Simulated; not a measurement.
# Rb: energies, forces and stress near the listed structure, part 2 of 2

A set of self-consistent runs on Rb under swapped elements, distortions that keep the symmetry, to map its energy surface near the listed cell.

DFT PBE, scalar-relativistic, plane waves, PAW.

**6. A change within the space group**

Against the listed cell: strain xx, yy, zz, yz, xz, xy = +2.7, +2.1, -0.6, +0.0, +0.0, +0.0 %; atoms moved by 0.10 Å root mean square, at most 0.10 Å.

input.yaml

```yaml
crystal:
  lattice:
    - [5.8953818, 0.0, 0.0]
    - [0.0, 4.7390176, 0.0]
    - [0.0, 0.0, 12.3083198]
  atoms:
    - { symbol: Rb, position: [0.0372208913, 0.25, 0.8863150381] }
    - { symbol: Rb, position: [0.4627791087, 0.75, 0.3863150381] }
    - { symbol: Rb, position: [0.5372208913, 0.25, 0.6136849619] }
    - { symbol: Rb, position: [0.9627791087, 0.75, 0.1136849619] }
basis:
  ecutwfc: 420
kpoints:
  mp_grid: { grid: [8, 10, 4] }
hamiltonian:
  xc: pbe
scf:
  occupations: { method: gaussian, width: 0.1 }
output:
  forces: true
  stress: true
  eigenvalues: true
  populations: true
```

Launch:

```
dft run input.yaml --threads 1 --pin off --max-ram 1331MiB --backend cpu --events-out ev --progress --plain --runs-dir out
```

Log, cut to the lines that bear on the results:

```text
Warning: RAYON_NUM_THREADS=1 ignored (pool sized by the plan → 1); use --threads N
[...]
Pseudopotentials: kind: paw
Pseudopotential: Rb, paw, valence charge 9, recommended cutoff 420 eV (normal), Rb.paw
Functional definition: PBE
[...]
Crystal: 4 atoms, lattice volume = 343.874 Å³
Basis set: ecut = 420 eV, 6705 PW (Γ), exchange–correlation on 80×64×180 points (8 copies of the dense FFT grid, shifted against one another)
Bands: 22, of which v1, the nominal top of the filled ones, is band 18 counted from 1 (17 counted from 0)
Symmetry: 8 space group operations
Space group: Pnma (ITA 62), of the structure as read, at distance tolerance 7.0e-5 Å
k-points: 90 of 320
[...]
SCF iter   1: F=—  HF=-13068.197980 eV  |F-HF|=—  |Δ(HF+E_count)|=         —  Δρ=6.88e-4  dr2=3.59e-3  ethr=1.77e-3  ⟨swp⟩=8.2  Hψ=9906  notcnv=0
[...]
SCF iter   7: F=-13068.201454 eV  HF=-13068.201454 eV  |F-HF|=1.59e-8  |Δ(HF+E_count)|=   2.14e-7  Δρ=2.32e-6  dr2=6.37e-8  ethr=2.78e-10  ⟨swp⟩=8.1  Hψ=10707  notcnv=0
[...]
SCF converged after 7 iterations
Free energy (F): -13068.201454 eV
[...]
E sigma→0 (E₀):  -13068.191844 eV
Entropy (-TS):   -0.019219 eV (-4.805 meV/atom)
Fermi energy:    2.270149 eV
[...]
--- Forces (eV/Å), atoms counted from 1 ---
  atom   1  Rb     0.13445912     0.00000000    -0.56397644
  atom   2  Rb    -0.13445912     0.00000000    -0.56397644
  atom   3  Rb     0.13445912    -0.00000000     0.56397644
  atom   4  Rb    -0.13445912    -0.00000000     0.56397644
[...]
--- Stress (GPa, compression-positive) ---
       -0.444659      -0.000000       0.000000
       -0.000000       1.357958       0.000000
        0.000000       0.000000       1.845216
  P = ⅓ Tr σ = 0.9195 GPa (9.195 kbar)
--- Band table (eV; the first three rows and the last of 90) ---
[... band rows left out ...]
[...]
--- Löwdin populations: 4 sites ---
  site symbol       q [e]
     0     Rb      8.9320
     1     Rb      8.9320
     2     Rb      8.9320
     3     Rb      8.9320
  spilling = 0.007553 (of n_electrons = 36.000000)
```

It took 38 s on 1 thread of an x86-64 CPU, shared host; peak memory 0.8 GiB.

Per atom:

| atom | Löwdin electrons |
| --- | --- |
| Rb1 | 8.93 |
| Rb2 | 8.93 |
| Rb3 | 8.93 |
| Rb4 | 8.93 |

The Löwdin counts miss 0.27 of the 36 electrons, which the atomic orbitals do not span, so they are no charges.

**7. Substitution of an element, cell strained: Rb → Na, first probe**

Against the listed cell: Na takes all sites of Rb, and lengths are scaled by 0.853 as a first guess of the size; strain xx, yy, zz, yz, xz, xy = -6.1, +1.7, -2.0, +0.0, +0.0, +0.0 %; atoms moved by 0.10 Å root mean square, at most 0.10 Å.

input.yaml

```yaml
crystal:
  lattice:
    - [4.5936332909, 0.0, 0.0]
    - [0.0, 4.0239968058, 0.0]
    - [0.0, 0.0, 10.3454172284]
  atoms:
    - { symbol: Na, position: [0.0619201402, 0.25, 0.8971703256] }
    - { symbol: Na, position: [0.4380798598, 0.75, 0.3971703256] }
    - { symbol: Na, position: [0.5619201402, 0.25, 0.6028296744] }
    - { symbol: Na, position: [0.9380798598, 0.75, 0.1028296744] }
basis:
  ecutwfc: 420
kpoints:
  mp_grid: { grid: [4, 4, 2] }
hamiltonian:
  xc: pbe
scf:
  occupations: { method: gaussian, width: 0.1 }
output:
  forces: true
  stress: true
  eigenvalues: true
```

Launch:

```
dft run input.yaml --threads 1 --pin off --max-ram 1331MiB --backend cpu --events-out ev --progress --plain --runs-dir out
```

Log, cut to the lines that bear on the results:

```text
Warning: RAYON_NUM_THREADS=1 ignored (pool sized by the plan → 1); use --threads N
[...]
[... 1 set-up line as earlier in the session ...]
Pseudopotential: Na, paw, valence charge 9, recommended cutoff 420 eV (normal), Na.paw
[... 1 set-up line as earlier in the session ...]
[...]
Crystal: 4 atoms, lattice volume = 191.233 Å³
Basis set: ecut = 420 eV, 3745 PW (Γ), exchange–correlation on 64×54×144 points (8 copies of the dense FFT grid, shifted against one another)
Bands: 22, of which v1, the nominal top of the filled ones, is band 18 counted from 1 (17 counted from 0)
[... 1 set-up line as earlier in the session ...]
Space group: Pnma (ITA 62), of the structure as read, at distance tolerance 5.8e-5 Å
k-points: 18 of 32
[...]
SCF iter   1: F=—  HF=-5944.554459 eV  |F-HF|=—  |Δ(HF+E_count)|=         —  Δρ=1.02e-3  dr2=5.91e-3  ethr=1.77e-3  ⟨swp⟩=4.9  Hψ=1631  notcnv=0
[...]
SCF iter   8: F=-5944.553252 eV  HF=-5944.553252 eV  |F-HF|=6.22e-10  |Δ(HF+E_count)|=   1.39e-7  Δρ=7.60e-7  dr2=2.76e-9  ethr=2.78e-10  ⟨swp⟩=4.7  Hψ=1480  notcnv=0
[...]
SCF converged after 8 iterations
Free energy (F): -5944.553252 eV
[...]
E sigma→0 (E₀):  -5944.545184 eV
Entropy (-TS):   -0.016136 eV (-4.034 meV/atom)
Fermi energy:    0.730137 eV
[...]
--- Forces (eV/Å), atoms counted from 1 ---
  atom   1  Na     0.20915428     0.00000000    -0.58999123
  atom   2  Na    -0.20915428     0.00000000    -0.58999123
  atom   3  Na     0.20915428     0.00000000     0.58999123
  atom   4  Na    -0.20915428     0.00000000     0.58999123
[...]
--- Stress (GPa, compression-positive) ---
       -0.948688       0.000000       0.000000
        0.000000       0.353134       0.000000
        0.000000       0.000000       1.259295
  P = ⅓ Tr σ = 0.2212 GPa (2.212 kbar)
--- Band table (eV; the first three rows and the last of 18) ---
  k-point 0: bands = ["-52.5905", "-52.5901", "-52.5785", "-52.5781", "-24.5623", "-24.5547", "-24.5337", "-24.5325", "-24.5020", "-24.4988", "-24.4861", "-24.4843", "-24.4809", "-24.4785", "-24.4737", "-24.4725", "-1.9968", "-0.7802", "-0.3406", "3.2994", "3.7837", "4.8609"]
[...]
```

Wall time 3.4 s (1 thread of an x86-64 CPU, shared host); peak memory 0.44 GiB.

**8. Substitution of an element, cell strained: Rb → Na**

input.yaml, as its differences from that of step 7:

```diff
@@ -13,3 +13,3 @@
 kpoints:
-  mp_grid: { grid: [4, 4, 2] }
+  mp_grid: { grid: [10, 10, 4] }
 hamiltonian:
@@ -22 +22,2 @@
   eigenvalues: true
+  populations: true
```

Launch:

```
dft run input.yaml --threads 1 --pin off --max-ram 1331MiB --backend cpu --events-out ev --progress --plain --runs-dir out
```

Log, cut to the lines that bear on the results:

```text
Warning: RAYON_NUM_THREADS=1 ignored (pool sized by the plan → 1); use --threads N
[...]
[... 3 set-up lines as earlier in the session ...]
[...]
Crystal: 4 atoms, lattice volume = 191.233 Å³
Basis set: ecut = 420 eV, 3745 PW (Γ), exchange–correlation on 64×54×144 points (8 copies of the dense FFT grid, shifted against one another)
Bands: 22, of which v1, the nominal top of the filled ones, is band 18 counted from 1 (17 counted from 0)
[... 2 set-up lines as earlier in the session ...]
k-points: 108 of 400
[...]
SCF iter   1: F=—  HF=-5944.590557 eV  |F-HF|=—  |Δ(HF+E_count)|=         —  Δρ=8.65e-4  dr2=3.64e-3  ethr=1.77e-3  ⟨swp⟩=4.8  Hψ=9662  notcnv=0
[...]
SCF iter   8: F=-5944.589364 eV  HF=-5944.589364 eV  |F-HF|=6.08e-10  |Δ(HF+E_count)|=   7.02e-8  Δρ=5.77e-7  dr2=1.48e-9  ethr=2.78e-10  ⟨swp⟩=4.5  Hψ=8115  notcnv=0
[...]
SCF converged after 8 iterations
Free energy (F): -5944.589364 eV
[...]
E sigma→0 (E₀):  -5944.583529 eV
Entropy (-TS):   -0.011671 eV (-2.918 meV/atom)
Fermi energy:    0.767816 eV
[...]
--- Forces (eV/Å), atoms counted from 1 ---
  atom   1  Na     0.21235209     0.00000000    -0.57204278
  atom   2  Na    -0.21235209     0.00000000    -0.57204278
  atom   3  Na     0.21235209    -0.00000000     0.57204278
  atom   4  Na    -0.21235209    -0.00000000     0.57204278
[...]
--- Stress (GPa, compression-positive) ---
       -1.402840       0.000000       0.000000
        0.000000       0.541076       0.000000
        0.000000       0.000000       1.346807
  P = ⅓ Tr σ = 0.1617 GPa (1.617 kbar)
--- Band table (eV; the first three rows and the last of 108) ---
[... band rows left out ...]
[...]
--- Löwdin populations: 4 sites ---
  site symbol       q [e]
     0     Na      8.9594
     1     Na      8.9594
     2     Na      8.9594
     3     Na      8.9594
  spilling = 0.004509 (of n_electrons = 36.000000)
```

Run time: 23 s. Hardware: 1 thread of an x86-64 CPU, shared host; peak memory 0.63 GiB.

Site by site:

```csv
atom,Löwdin electrons
Na1,8.96
Na2,8.96
Na3,8.96
Na4,8.96
```

The Löwdin counts miss 0.16 of the 36 electrons, which the atomic orbitals do not span, so they are no charges.

**9. Substitution of an element, cell strained: Rb → Na, first probe**

The change: Na takes all sites of Rb, and lengths are scaled by 0.853 as a first guess of the size; strain xx, yy, zz, yz, xz, xy = -0.9, +0.2, -6.4, +0.0, +0.0, +0.0 %; atoms moved by 0.25 Å root mean square, at most 0.25 Å.

input.yaml

```yaml
crystal:
  lattice:
    - [4.8491342582, 0.0, 0.0]
    - [0.0, 3.964093056, 0.0]
    - [0.0, 0.0, 9.8841922251]
  atoms:
    - { symbol: Na, position: [0.0689347605, 0.25, 0.8755540376] }
    - { symbol: Na, position: [0.4310652395, 0.75, 0.3755540376] }
    - { symbol: Na, position: [0.5689347605, 0.25, 0.6244459624] }
    - { symbol: Na, position: [0.9310652395, 0.75, 0.1244459624] }
basis:
  ecutwfc: 420
kpoints:
  mp_grid: { grid: [4, 4, 2] }
hamiltonian:
  xc: pbe
scf:
  occupations: { method: gaussian, width: 0.1 }
output:
  forces: true
  stress: true
  eigenvalues: true
```

Launch:

```
dft run input.yaml --threads 1 --pin off --max-ram 1331MiB --backend cpu --events-out ev --progress --plain --runs-dir out
```

Log, cut to the lines that bear on the results:

```text
Warning: RAYON_NUM_THREADS=1 ignored (pool sized by the plan → 1); use --threads N
[...]
[... 3 set-up lines as earlier in the session ...]
[...]
Crystal: 4 atoms, lattice volume = 189.998 Å³
Basis set: ecut = 420 eV, 3733 PW (Γ), exchange–correlation on 72×54×144 points (8 copies of the dense FFT grid, shifted against one another)
Bands: 22, of which v1, the nominal top of the filled ones, is band 18 counted from 1 (17 counted from 0)
[... 1 set-up line as earlier in the session ...]
Space group: Pnma (ITA 62), of the structure as read, at distance tolerance 5.7e-5 Å
k-points: 18 of 32
[...]
SCF iter   1: F=—  HF=-5944.792730 eV  |F-HF|=—  |Δ(HF+E_count)|=         —  Δρ=1.00e-3  dr2=6.53e-3  ethr=1.77e-3  ⟨swp⟩=4.9  Hψ=1611  notcnv=0
[...]
SCF iter   8: F=-5944.791143 eV  HF=-5944.791143 eV  |F-HF|=8.72e-10  |Δ(HF+E_count)|=   1.39e-7  Δρ=9.32e-7  dr2=4.73e-9  ethr=2.78e-10  ⟨swp⟩=4.6  Hψ=1442  notcnv=0
[...]
SCF converged after 8 iterations
Free energy (F): -5944.791143 eV
[...]
E sigma→0 (E₀):  -5944.783447 eV
Entropy (-TS):   -0.015392 eV (-3.848 meV/atom)
Fermi energy:    0.772577 eV
[...]
--- Forces (eV/Å), atoms counted from 1 ---
  atom   1  Na     0.14189221    -0.00000000    -0.17905508
  atom   2  Na    -0.14189221    -0.00000000    -0.17905508
  atom   3  Na     0.14189221    -0.00000000     0.17905508
  atom   4  Na    -0.14189221    -0.00000000     0.17905508
[...]
--- Stress (GPa, compression-positive) ---
       -0.693332      -0.000000       0.000000
       -0.000000      -0.726648       0.000000
        0.000000       0.000000       1.238820
  P = ⅓ Tr σ = -0.0604 GPa (-0.604 kbar)
--- Band table (eV; the first three rows and the last of 18) ---
  k-point 0: bands = ["-52.5162", "-52.5145", "-52.5118", "-52.5100", "-24.4759", "-24.4612", "-24.4426", "-24.4353", "-24.4345", "-24.4333", "-24.4317", "-24.4246", "-24.4193", "-24.4153", "-24.4119", "-24.4083", "-1.9904", "-0.4482", "-0.4197", "3.6622", "4.1230", "4.4191"]
[...]
```

It took 3.4 s on 1 thread of an x86-64 CPU, shared host; peak memory 0.44 GiB.

**10. All points side by side**

This closing draws on all 2 parts.

```
step                                                case  energy (meV/atom)  pressure (GPa)  largest force (eV/Å)  gap on the mesh (eV)
   2                     a change within the space group               +0.0             1.2                  0.87                  0.00
   5         one element swapped, cell strained: Rb → Cs                n/a             0.6                  0.37                  0.00
   6                     a change within the space group              -86.6             0.9                  0.58                  0.00
   8  substitution of an element, cell strained: Rb → Na                n/a             0.2                  0.61                  0.00
```

Energies are counted from step 2, with the smearing taken to zero. Other atoms or functionals have another zero of energy (n/a). A gap of 0.00 means none on the mesh at this level.

What this shows: Among the distorted cells of the listed formula and level the largest force, 0.87 eV/Å, comes in step 2, shared by 4 atoms. The distorted cells of the listed formula and level show no gap on the mesh.
